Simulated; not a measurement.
# PH2Br: one candidate of a structure search, part 2 of 2

Where does this trial cell of PH2Br go when cell and atoms are let free?

DFT PBE+D3(BJ), scalar-relativistic, plane waves, PAW. The steps go on from the part before.

**5. Relaxation on the finer mesh**

The end of the coarse run is made exact in the group found at a tolerance of 0.06 Å and reduced to its primitive cell.

File input.yaml:

```yaml
crystal:
  lattice:
    - [2.6948025498, 0.0, 0.0]
    - [0.0, 2.6948025498, 0.0]
    - [0.0, 0.0, 7.0651022493]
  atoms:
    - { symbol: H, position: [0.5, 0.5, 0.3735853007] }
    - { symbol: H, position: [0.5, 0.5, 0.6264146993] }
    - { symbol: P, position: [0.0, 0.0, 0.5] }
    - { symbol: Br, position: [0.0, 0.0, 0.0] }
basis:
  ecutwfc: 420
kpoints:
  mp_grid: { grid: [18, 18, 8] }
hamiltonian:
  xc: pbe
  dispersion: d3bj
scf:
  occupations: { method: gaussian, width: 0.1 }
output:
  forces: true
  stress: true
  eigenvalues: true
relax:
  adjacent_minimum: "off"
  f_tol: 0.01
  max_steps: 80
  cell: { stress_tol: 0.05 }
```

The run is started by

```bash
$ dft run input.yaml --threads 1 --pin off --max-ram 2560MiB --backend cpu --events-out ev --progress --plain --runs-dir out
```

The program printed:

```text
Warning: RAYON_NUM_THREADS=1 ignored (pool sized by the plan → 1); use --threads N
Engine: dft, aarch64-unknown-linux-gnu
Pseudopotentials: kind: paw
Pseudopotential: H, paw, valence charge 1, recommended cutoff 420 eV (normal), H.paw
Pseudopotential: P, paw, valence charge 5, recommended cutoff 420 eV (normal), P.paw
Pseudopotential: Br, paw, valence charge 7, recommended cutoff 420 eV (normal), Br.paw
Functional definition: PBE
  parameter kappa = 0.804
  parameter beta = 0.06672455060314922
  exchange = pbe_x(kappa = kappa, mu = beta*pi^2/3)
  correlation = pbe_c(beta = beta)
Crystal: 4 atoms, lattice volume = 51.306 Å³
Basis set: ecut = 420 eV, 1027 PW (Γ), exchange–correlation on 40×40×96 points (8 copies of the dense FFT grid, shifted against one another)
Bands: 11, of which v1, the nominal top of the filled ones, is band 7 counted from 1 (6 counted from 0)
Symmetry: 16 space group operations
Space group: P4/mmm (ITA 123), of the structure as read, at distance tolerance 3.7e-5 Å
k-points: 275 of 2592
Non-local potential: H, projectors of the file, l = 0: 2, l = 1: 1
Non-local potential: P, projectors of the file, l = 0: 2, l = 1: 2, l = 2: 2
Non-local potential: Br, projectors of the file, l = 0: 2, l = 1: 2, l = 2: 2
PAW form: soft (Blöchl's): semilocal exchange-correlation on the pseudo side does not see the compensation charge
PAW one-centre angular grid: H, 110 points (default); XC on 64 Gauss nodes
PAW one-centre angular grid: P, 110 points (default); XC on 64 Gauss nodes
PAW one-centre angular grid: Br, 110 points (default); XC on 64 Gauss nodes
Initial density: superposition of atomic densities (neutral atoms: chi_scale 0, normalization atom), corrected by the library's trained network
Initial wavefunctions: pseudopotential atomic-orbital guess
Functional: x = pbe(κ = 0.804, μ = 0.2195149727645171), c = pbe(β = 0.06672455060314922)
SCF iter   1: F=—  HF=-3567.873438 eV  |F-HF|=—  |Δ(HF+E_count)|=         —  Δρ=9.00e-3  dr2=1.21e-1  ethr=1.77e-3  ⟨swp⟩=6.2  Hψ=22784  notcnv=0
preconditioner: auto → none  [metal: Δε(μ)=0.021 eV  Ē_g=10.174 eV  σ=0.100 eV  W_gap=0.12  n_scr=4 (ndim 8)  ℏωp=19.4 eV  f_vac=0.000  D(μ)=1.40/eV (n_scr^D=4)  sad-step TF]
SCF iter   2: F=—  HF=-3567.865154 eV  |F-HF|=—  |Δ(HF+E_count)|=   8.28e-3  Δρ=6.27e-3  dr2=8.52e-2  ethr=8.66e-4  ⟨swp⟩=1.1  Hψ=5248  notcnv=0
SCF iter   3: F=—  HF=-3567.853411 eV  |F-HF|=—  |Δ(HF+E_count)|=   1.17e-2  Δρ=1.26e-3  dr2=1.25e-3  ethr=6.09e-4  ⟨swp⟩=1.5  Hψ=3187  notcnv=0
SCF iter   4: F=—  HF=-3567.853340 eV  |F-HF|=—  |Δ(HF+E_count)|=   7.05e-5  Δρ=2.53e-4  dr2=8.63e-5  ethr=8.91e-6  ⟨swp⟩=2.3  Hψ=5399  notcnv=0
SCF iter   5: F=—  HF=-3567.853333 eV  |F-HF|=—  |Δ(HF+E_count)|=   7.00e-6  Δρ=5.59e-5  dr2=1.75e-6  ethr=6.16e-7  ⟨swp⟩=2.4  Hψ=4834  notcnv=0  defer=19
SCF iter   6: F=-3567.853334 eV  HF=-3567.853334 eV  |F-HF|=1.88e-9  |Δ(HF+E_count)|=   7.17e-7  Δρ=8.55e-6  dr2=3.43e-8  ethr=7.14e-10  ⟨swp⟩=7.7  Hψ=21194  notcnv=0
SCF 1 converged in 6 iterations: F = -3567.853334 eV  dr2 = 3.43e-8
relax step   1: F+E_penalty+E_count = -3567.85333401 eV  Δ(F+E_penalty+E_count) = +0.000e0 eV  max|allowed force component| = 3.202e-2 eV/Å  Δτ_max = 0.0000 Å  P = -0.603 GPa  Ω = 51.306 Å³  (6 SCF iters, dr2 threshold 1.00e-7 eV, accepted)
Crystal: 4 atoms, lattice volume = 51.126 Å³
Basis set: ecut = 420 eV, 1003 PW (Γ), exchange–correlation on 40×40×96 points (8 copies of the dense FFT grid, shifted against one another)
Initial density: handed on by an earlier stage of this run
Initial wavefunctions: those handed on with the density
iter 1 solved again at ethr=1.29e-5 eV; its pass at ethr=3.10e-3 eV (dr2=1.80e-3 eV) is discarded
SCF iter   1: F=—  HF=-3567.852893 eV  |F-HF|=—  |Δ(HF+E_count)|=         —  Δρ=1.99e-3  dr2=1.75e-3  ethr=1.29e-5  ⟨swp⟩=2.5  Hψ=27269  notcnv=0
preconditioner: auto → none  [metal: Δε(μ)=0.010 eV  Ē_g=10.275 eV  σ=0.100 eV  W_gap=0.06  n_scr=4 (ndim 8)  ℏωp=19.4 eV  f_vac=0.000  D(μ)=1.50/eV (n_scr^D=4)]
SCF iter   2: F=—  HF=-3567.852585 eV  |F-HF|=—  |Δ(HF+E_count)|=   3.09e-4  Δρ=9.89e-4  dr2=4.02e-4  ethr=1.25e-5  ⟨swp⟩=1.0  Hψ=3050  notcnv=0
SCF iter   3: F=—  HF=-3567.852528 eV  |F-HF|=—  |Δ(HF+E_count)|=   5.70e-5  Δρ=1.37e-4  dr2=7.08e-6  ethr=2.87e-6  ⟨swp⟩=2.2  Hψ=4658  notcnv=0
SCF iter   4: F=—  HF=-3567.852533 eV  |F-HF|=—  |Δ(HF+E_count)|=   5.04e-6  Δρ=3.28e-5  dr2=6.95e-7  ethr=5.06e-8  ⟨swp⟩=2.4  Hψ=4666  notcnv=0
iter 5 did not close the SCF: its close was put off for the readings that it lacked (scf_convergence_deferred on its scf_iter line)
SCF iter   5: F=-3567.852533 eV  HF=-3567.852533 eV  |F-HF|=1.11e-8  |Δ(HF+E_count)|=   2.18e-7  Δρ=6.09e-6  dr2=9.55e-9  ethr=4.96e-9  ⟨swp⟩=2.3  Hψ=4516  notcnv=0
SCF iter   6: F=-3567.852533 eV  HF=-3567.852533 eV  |F-HF|=1.43e-10  |Δ(HF+E_count)|=   1.39e-8  Δρ=8.45e-7  dr2=5.22e-10  ethr=6.82e-11  ⟨swp⟩=3.8  Hψ=15614  notcnv=0
SCF 2 converged in 6 iterations: F = -3567.852533 eV  dr2 = 5.22e-10
relax step   2: F+E_penalty+E_count = -3567.85253300 eV  Δ(F+E_penalty+E_count) = +8.010e-4 eV  max|allowed force component| = 1.315e-1 eV/Å  Δτ_max = 0.0359 Å  P = +0.294 GPa  Ω = 51.126 Å³  energy of the carried Pulay correction = +8.694e-5 eV  (6 SCF iters, dr2 threshold 4.00e-7 eV, rejected (line search))
Crystal: 4 atoms, lattice volume = 51.276 Å³
Basis set: ecut = 420 eV, 1011 PW (Γ), exchange–correlation on 40×40×96 points (8 copies of the dense FFT grid, shifted against one another)
iter 1 solved again at ethr=7.69e-6 eV; its pass at ethr=3.10e-3 eV (dr2=1.08e-3 eV) is discarded
SCF iter   1: F=—  HF=-3567.857716 eV  |F-HF|=—  |Δ(HF+E_count)|=         —  Δρ=1.48e-3  dr2=1.08e-3  ethr=7.69e-6  ⟨swp⟩=2.3  Hψ=26025  notcnv=0
preconditioner: auto → none  [metal: Δε(μ)=0.008 eV  Ē_g=10.256 eV  σ=0.100 eV  W_gap=0.05  n_scr=4 (ndim 8)  ℏωp=19.4 eV  f_vac=0.000  D(μ)=1.50/eV (n_scr^D=4)]
SCF iter   2: F=—  HF=-3567.857530 eV  |F-HF|=—  |Δ(HF+E_count)|=   1.85e-4  Δρ=7.42e-4  dr2=2.48e-4  ethr=7.69e-6  ⟨swp⟩=1.1  Hψ=3061  notcnv=0
SCF iter   3: F=—  HF=-3567.857488 eV  |F-HF|=—  |Δ(HF+E_count)|=   4.20e-5  Δρ=7.05e-5  dr2=2.54e-6  ethr=1.77e-6  ⟨swp⟩=2.1  Hψ=4206  notcnv=0
SCF iter   4: F=—  HF=-3567.857487 eV  |F-HF|=—  |Δ(HF+E_count)|=   1.73e-6  Δρ=1.95e-5  dr2=1.47e-7  ethr=1.82e-8  ⟨swp⟩=2.4  Hψ=5112  notcnv=0
SCF iter   5: F=—  HF=-3567.857487 eV  |F-HF|=—  |Δ(HF+E_count)|=   6.79e-7  Δρ=3.76e-6  dr2=1.16e-8  ethr=1.05e-9  ⟨swp⟩=2.3  Hψ=4708  notcnv=0
SCF iter   6: F=—  HF=-3567.857487 eV  |F-HF|=—  |Δ(HF+E_count)|=   3.88e-9  Δρ=5.48e-7  dr2=1.93e-10  ethr=8.31e-11  ⟨swp⟩=2.4  Hψ=4671  notcnv=0
SCF iter   7: F=-3567.857487 eV  HF=-3567.857487 eV  |F-HF|=1.36e-12  |Δ(HF+E_count)|=  1.33e-10  Δρ=9.56e-8  dr2=8.42e-12  ethr=1.00e-12  ⟨swp⟩=6.5  Hψ=16033  notcnv=0
SCF 3 converged in 7 iterations: F = -3567.857487 eV  dr2 = 8.42e-12
relax step   3: F+E_penalty+E_count = -3567.85748719 eV  Δ(F+E_penalty+E_count) = -4.153e-3 eV  max|allowed force component| = 2.321e-3 eV/Å  Δτ_max = 0.0049 Å  P = -0.218 GPa  Ω = 51.276 Å³  energy of the carried Pulay correction = +1.447e-5 eV  (7 SCF iters, accepted)
Crystal: 4 atoms, lattice volume = 51.515 Å³
Basis set: ecut = 420 eV, 1013 PW (Γ), exchange–correlation on 40×40×96 points (8 copies of the dense FFT grid, shifted against one another)
iter 1 solved again at ethr=2.15e-6 eV; its pass at ethr=3.10e-3 eV (dr2=3.01e-4 eV) is discarded
SCF iter   1: F=—  HF=-3567.858585 eV  |F-HF|=—  |Δ(HF+E_count)|=         —  Δρ=6.45e-4  dr2=3.25e-4  ethr=2.15e-6  ⟨swp⟩=2.8  Hψ=27710  notcnv=0
preconditioner: auto → none  [metal: Δε(μ)=0.007 eV  Ē_g=10.281 eV  σ=0.100 eV  W_gap=0.04  n_scr=4 (ndim 8)  ℏωp=19.4 eV  f_vac=0.000  D(μ)=1.45/eV (n_scr^D=4)]
SCF iter   2: F=—  HF=-3567.858521 eV  |F-HF|=—  |Δ(HF+E_count)|=   6.35e-5  Δρ=2.69e-4  dr2=4.11e-5  ethr=2.15e-6  ⟨swp⟩=2.0  Hψ=4609  notcnv=0
SCF iter   3: F=—  HF=-3567.858516 eV  |F-HF|=—  |Δ(HF+E_count)|=   5.33e-6  Δρ=4.69e-5  dr2=7.40e-7  ethr=2.94e-7  ⟨swp⟩=2.4  Hψ=4928  notcnv=0
iter 4 did not close the SCF: its close was put off for the readings that it lacked (scf_convergence_deferred on its scf_iter line)
SCF iter   4: F=-3567.858516 eV  HF=-3567.858516 eV  |F-HF|=8.43e-9  |Δ(HF+E_count)|=   2.87e-7  Δρ=5.43e-6  dr2=8.21e-9  ethr=5.29e-9  ⟨swp⟩=2.6  Hψ=4743  notcnv=0
iter 5 did not close the SCF: its close was put off for the readings that it lacked (scf_convergence_deferred on its scf_iter line)
SCF iter   5: F=-3567.858516 eV  HF=-3567.858516 eV  |F-HF|=5.09e-11  |Δ(HF+E_count)|=   1.09e-8  Δρ=7.76e-7  dr2=4.16e-10  ethr=5.87e-11  ⟨swp⟩=2.4  Hψ=4980  notcnv=0
SCF iter   6: F=-3567.858516 eV  HF=-3567.858516 eV  |F-HF|=3.77e-11  |Δ(HF+E_count)|=  1.78e-10  Δρ=1.87e-7  dr2=5.05e-11  ethr=2.97e-12  ⟨swp⟩=2.3  Hψ=13012  notcnv=0
SCF 4 converged in 6 iterations: F = -3567.858516 eV  dr2 = 5.05e-11
relax step   4: F+E_penalty+E_count = -3567.85851636 eV  Δ(F+E_penalty+E_count) = -1.029e-3 eV  max|allowed force component| = 9.724e-3 eV/Å  Δτ_max = 0.0077 Å  P = +0.038 GPa  Ω = 51.515 Å³  energy of the carried Pulay correction = -1.001e-4 eV  (6 SCF iters, dr2 threshold 4.00e-7 eV, accepted)
Crystal: 4 atoms, lattice volume = 51.610 Å³
iter 1 solved again at ethr=4.59e-7 eV; its pass at ethr=3.10e-3 eV (dr2=6.42e-5 eV) is discarded
SCF iter   1: F=—  HF=-3567.858529 eV  |F-HF|=—  |Δ(HF+E_count)|=         —  Δρ=2.37e-4  dr2=6.43e-5  ethr=4.59e-7  ⟨swp⟩=2.2  Hψ=24054  notcnv=0
preconditioner: auto → none  [metal: Δε(μ)=0.007 eV  Ē_g=10.277 eV  σ=0.100 eV  W_gap=0.04  n_scr=4 (ndim 8)  ℏωp=19.3 eV  f_vac=0.000  D(μ)=1.46/eV (n_scr^D=4)]
SCF iter   2: F=—  HF=-3567.858522 eV  |F-HF|=—  |Δ(HF+E_count)|=   7.23e-6  Δρ=1.03e-4  dr2=5.70e-6  ethr=4.59e-7  ⟨swp⟩=1.0  Hψ=3076  notcnv=0
SCF iter   3: F=—  HF=-3567.858519 eV  |F-HF|=—  |Δ(HF+E_count)|=   2.57e-6  Δρ=2.51e-5  dr2=2.51e-7  ethr=4.07e-8  ⟨swp⟩=2.0  Hψ=4093  notcnv=0
iter 4 did not close the SCF: its close was put off for the readings that it lacked (scf_convergence_deferred on its scf_iter line)
SCF iter   4: F=-3567.858519 eV  HF=-3567.858519 eV  |F-HF|=2.92e-10  |Δ(HF+E_count)|=   1.16e-8  Δρ=3.50e-6  dr2=6.98e-9  ethr=1.80e-9  ⟨swp⟩=2.3  Hψ=4488  notcnv=0
iter 5 did not close the SCF: its close was put off for the readings that it lacked (scf_convergence_deferred on its scf_iter line)
SCF iter   5: F=-3567.858519 eV  HF=-3567.858519 eV  |F-HF|=1.28e-10  |Δ(HF+E_count)|=   3.88e-9  Δρ=7.35e-7  dr2=1.56e-10  ethr=4.98e-11  ⟨swp⟩=2.3  Hψ=4580  notcnv=0
SCF iter   6: F=-3567.858519 eV  HF=-3567.858519 eV  |F-HF|=1.36e-12  |Δ(HF+E_count)|=  1.73e-10  Δρ=8.05e-8  dr2=3.49e-12  ethr=1.12e-12  ⟨swp⟩=3.3  Hψ=14544  notcnv=0
SCF 5 converged in 6 iterations: F = -3567.858519 eV  dr2 = 3.49e-12
relax step   5: F+E_penalty+E_count = -3567.85851907 eV  Δ(F+E_penalty+E_count) = -2.716e-6 eV  max|allowed force component| = 6.909e-4 eV/Å  Δτ_max = 0.0044 Å  P = +0.013 GPa  Ω = 51.610 Å³  energy of the carried Pulay correction = -1.459e-4 eV  (6 SCF iters, dr2 threshold 7.30e-9 eV, accepted)
Basis set: ecut = 420 eV, 1013 PW (Γ), exchange–correlation on 36×36×100 points (8 copies of the dense FFT grid, shifted against one another)
Initial wavefunctions: pseudopotential atomic-orbital guess (no wavefunctions were taken with the density)
iter 1 solved again at ethr=3.07e-7 eV; its pass at ethr=3.10e-3 eV (dr2=4.30e-5 eV) is discarded
SCF iter   1: F=—  HF=-3567.858686 eV  |F-HF|=—  |Δ(HF+E_count)|=         —  Δρ=6.78e-5  dr2=9.82e-8  ethr=3.07e-7  ⟨swp⟩=4.3  Hψ=33992  notcnv=0
preconditioner: auto → none  [metal: Δε(μ)=0.007 eV  Ē_g=10.275 eV  σ=0.100 eV  W_gap=0.04  n_scr=4 (ndim 8)  ℏωp=19.3 eV  f_vac=0.000  D(μ)=1.45/eV (n_scr^D=4)]
SCF iter   2: F=—  HF=-3567.858703 eV  |F-HF|=—  |Δ(HF+E_count)|=   1.71e-5  Δρ=3.41e-5  dr2=2.43e-8  ethr=7.01e-10  ⟨swp⟩=2.9  Hψ=5870  notcnv=0
SCF iter   3: F=—  HF=-3567.858711 eV  |F-HF|=—  |Δ(HF+E_count)|=   8.04e-6  Δρ=1.84e-6  dr2=1.25e-9  ethr=1.74e-10  ⟨swp⟩=2.0  Hψ=4859  notcnv=0
SCF iter   4: F=—  HF=-3567.858711 eV  |F-HF|=—  |Δ(HF+E_count)|=   1.11e-8  Δρ=4.28e-7  dr2=6.69e-11  ethr=8.91e-12  ⟨swp⟩=2.4  Hψ=4912  notcnv=0
iter 5 did not close the SCF: its close was put off for the readings that it lacked (scf_convergence_deferred on its scf_iter line)
SCF iter   5: F=-3567.858711 eV  HF=-3567.858711 eV  |F-HF|=4.55e-13  |Δ(HF+E_count)|=  1.48e-10  Δρ=5.45e-8  dr2=2.10e-12  ethr=1.00e-12  ⟨swp⟩=2.6  Hψ=5049  notcnv=0
SCF iter   6: F=-3567.858711 eV  HF=-3567.858711 eV  |F-HF|=4.55e-13  |Δ(HF+E_count)|=    0.00e0  Δρ=2.04e-8  dr2=1.94e-13  ethr=1.00e-12  ⟨swp⟩=4.3  Hψ=14433  notcnv=0
SCF 6 converged in 6 iterations: F = -3567.858711 eV  dr2 = 1.94e-13
relax step   6: F+E_penalty+E_count = -3567.85871080 eV  Δ(F+E_penalty+E_count) = -1.917e-4 eV  max|allowed force component| = 4.494e-4 eV/Å  Δτ_max = 0.0000 Å  P = +0.016 GPa  Ω = 51.610 Å³  stress off target by 2.68e-2 GPa  SCF on the basis re-selected at this cell (its energy is not comparable with the rows above)  (6 SCF iters)
basis re-selected at this cell: Δ(F+E_penalty+E_count) = -1.917e-4 eV, ΔP = +0.003 GPa vs the last step (what re-selecting the basis moved, of the pressure what is left beyond the Pulay correction that the steps carried, after the strain that the cell walked since its last selection, with what the two solves' SCF thresholds leave and, on support functions, any second-order correction that the steps lacked; it is no measure of the basis error at this ecutwfc). The dense FFT grid was sized anew with the basis: this SCF ran on 18×18×50 points, the steps before it on 20×20×48, so part of this shift can come from that change (see relax.cell in the input reference). This SCF's stress stands 2.68e-2 GPa from its target on what of the cell is left free (relax.cell.stress_tol is 5.00e-2 GPa) and its largest allowed force component is 4.49e-4 eV/Å (relax.f_tol is 1.00e-2 eV/Å): within both
SCF converged after 6 iterations
Free energy (F): -3567.858711 eV
Harris-Foulkes:  -3567.858711 eV  (|F-HF|=4.55e-13)
Internal energy: -3567.851485 eV  (E = F + TS)
E sigma→0 (E₀):  -3567.855098 eV
Entropy (-TS):   -0.007226 eV (-1.807 meV/atom)
Fermi energy:    5.821289 eV
--- Per-component energies (eV) ---
  E_band       = -9.307109
  E_kinetic    = 225.315452
  E_local      = -263.912677  (includes V_loc(G=0)·N_el)
  E_nonlocal   = 106.581151
  E_hartree    = 63.440999
  E_xc         = -340.715232
  E_vxc        = -183.759037  (∫ρ·V_xc dr)
  E_paw        = -2817.036288  (= ΣΔE_a)
  E_vpaw       = -20.412021  (= ΣTr[D̂ρ^β])
  E_aug_tail   = -0.001972  (compensation charges beyond the density's cutoff)
  E_ewald      = -540.734215
  E_disp       = -0.788701  (pairwise vdW)
  E_smearing   = -0.007226  (= −TS)
  E_closure    = 0.000000  (closes the sum)
  Σ components = -3567.858711   (vs F -3567.858711, Δ=0.00e0)
--- Forces (eV/Å), atoms counted from 1 ---
  atom   1  H      0.00000000     0.00000000    -0.00044942
  atom   2  H      0.00000000     0.00000000     0.00044942
  atom   3  P     -0.00000000     0.00000000     0.00000000
  atom   4  Br    -0.00000000     0.00000000     0.00000000
  max |Σ_I F_I| component: 8.87e-31 eV/Å
--- Stress (GPa, compression-positive) ---
        0.010005       0.000000       0.000000
        0.000000       0.010005       0.000000
        0.000000       0.000000       0.026770
  P = ⅓ Tr σ = 0.0156 GPa (0.156 kbar)
--- Band table (eV; the first three rows and the last of 275) ---
  k-point 0: bands = ["-11.8998", "-8.6236", "-1.2431", "1.9114", "6.9071", "6.9071", "7.4756", "9.3918", "9.3918", "10.5777", "12.9278"]
  k-point 1: bands = ["-11.8989", "-8.6284", "-1.1708", "1.7571", "6.9075", "6.9075", "7.6245", "9.3905", "9.3905", "10.6743", "12.9111"]
  k-point 2: bands = ["-11.8967", "-8.6400", "-0.9688", "1.3750", "6.9086", "6.9086", "7.9574", "9.3873", "9.3873", "10.9953", "12.8610"]
  k-point 274: bands = ["-7.4372", "-0.6451", "0.1844", "0.1844", "1.4439", "1.7743", "1.7743", "4.8010", "6.4242", "7.1214", "10.3170"]
--- Relaxed structure (5 steps of the walk, 4 accepted, 1 SCFs on fresh bases) ---
  F+E_penalty+E_count = -3567.85871080 eV   max|allowed force component| = 4.494e-4 eV/Å   (the final SCF, on the basis selected at the relaxed cell)
  cell:  # Å, volume = 51.6105 Å³
    - [2.676770905336404, -6.983610179253398e-35, 0.0]
    - [-6.983610179253398e-35, 2.676770905336404, 0.0]
    - [0.0, 0.0, 7.203033998038867]
  atoms:
    - { symbol: H, position: [0.5, 0.5, 0.3746134149787974] }
    - { symbol: H, position: [0.5, 0.5, 0.6253865850212026] }
    - { symbol: P, position: [4.508645581844538e-35, -7.677260278682649e-36, 0.49999999999999994] }
    - { symbol: Br, position: [-9.282505609679931e-35, 7.398087177639644e-36, 0.0] }
```

Run time: 56 s. Hardware: 1 thread of Arm Neoverse V2, shared host; peak memory 0.44 GiB.

The steps of the relaxation:

```csv
step,energy from step 1 (eV/cell),largest force component (eV/Å),pressure (GPa),volume (Å³)
1,0.0000,0.0320,-0.60,51.31
2,0.0008,0.1315,0.29,51.13
3,-0.0042,0.0023,-0.22,51.28
4,-0.0052,0.0097,0.04,51.51
5,-0.0052,0.0007,0.01,51.61
6,-0.0054,0.0004,0.02,51.61
```

Step 1 is the start. Step 6 repeats the geometry before it on a plane-wave basis chosen anew for that cell, so its energy need not be comparable with the rows above. Step 2 was tried and not accepted.

|  | before | after | change |
| --- | --- | --- | --- |
| a (Å) | 2.695 | 2.677 | -0.7 % |
| b (Å) | 2.695 | 2.677 | -0.7 % |
| c (Å) | 7.065 | 7.203 | +2.0 % |
| volume (Å³/atom) | 12.83 | 12.90 | +0.6 % |
| shortest distance (Å) | 1.786 | 1.806 | +1.1 % |
| space group (0.01 Å) | P4/mmm | P4/mmm | same |

Forces and stress were held to the start's 16 operations: a distortion of lower symmetry was not tested.

**6. What came out**

The summary covers parts 1 to 2. Changes of volume or cell count from the first structure of part 1.

```
                                                                       quantity                                                                      value
                                         symmetry at the end (tolerance 0.05 Å)                                               space group P4/mmm (No. 123)
                                                              conventional cell  a = 2.677 Å, b = 2.677 Å, c = 7.203 Å, α = 90.00°, β = 90.00°, γ = 90.00°
                                                                         volume                                                              12.90 Å³/atom
energy over the elements (uncorrected; H, N, O, F and Cl as molecules), black P                                                              +0.83 eV/atom
                                                                gap on the mesh                                                               none (metal)
```

The space group P4/mmm (No. 123) is kept, and the volume per atom shrinks by 25.0 % from the first guess. The formation energy is positive, so the separate elements lie lower. No finished test with a distortion of lower symmetry is shown, so the end may be a saddle point. The final runs have no spin polarisation, so no magnetic state was tried and one may lie lower.
